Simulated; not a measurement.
Y2H2C: the effect of Hubbard term

Crystal: Y2H2C.

```xyz
5
Lattice="3.6556 0.0000 0.0000 -1.8278 3.1658 0.0000 0.0000 0.0000 5.9973" Properties=species:S:1:pos:R:3 pbc="T T T"
Y     1.8278    1.0553    4.6389
Y     0.0000    2.1106    1.3584
C     0.0000    0.0000    0.0000
H     1.8278    1.0553    2.3569
H     0.0000    2.1106    3.6404
```

Alike in all runs:

- Program: an electronic-structure code
- Task: single point
- Functional: LDA
- Potentials or basis: built-in PAW
- Cutoff: 420 eV (not typed: the program's choice for these potentials)
- k mesh: 6 × 6 × 4
- Occupations: fermi-dirac, width 0.05 eV
- Spin: no spin polarisation
- Hubbard projectors: ortho-atomic (the default)
- Double counting: fll (the default)

Problem. One run gave: gap on the mesh 0.90 eV; pressure 6.0 GPa; largest force 0.78 eV/Å. Which Hubbard term did it use?
A. Y d U = 4 eV
B. Y d U = 5 eV
C. Y d U = 2 eV
D. Y d U = 3 eV
E. Y d U = 8 eV

Solution. E.

```tsv
Hubbard term	gap on the mesh (eV)	pressure (GPa)	largest force (eV/Å)
none	none	-5.1	0.32
Y d U = 2 eV	none	-2.8	0.47
Y d U = 3 eV	none	-1.5	0.54
Y d U = 4 eV	none	-0.2	0.60
Y d U = 5 eV	0.11	1.2	0.66
Y d U = 6 eV	0.37	2.7	0.71
Y d U = 8 eV	0.90	6.0	0.78
```

Caveats: the PAW data sets come from PBE, with cores solved anew for the run's functional, which leaves a small shift of forces and pressure; the U is typed as a test and isn't derived for this compound (some runs); U without spin polarisation on a metal has little footing (some runs).

A k mesh can miss the band edges.

A gap of «none» marks a metal or a gap under the smearing width.

Wall-clock times with 5 atoms in the input: LDA single point, 1.4 s; LDA+U single point (6 runs), 1.8 to 1.9 s each. They ran on 2 threads of Arm Neoverse V2. Launch command: `dft run input.yaml --threads 2 --pin off --max-ram 5632MiB --backend cpu --events-out ev --progress --plain --runs-dir out`. This isn't a like-for-like benchmark. The hosts were shared, so the times are rough. The program was a development build.
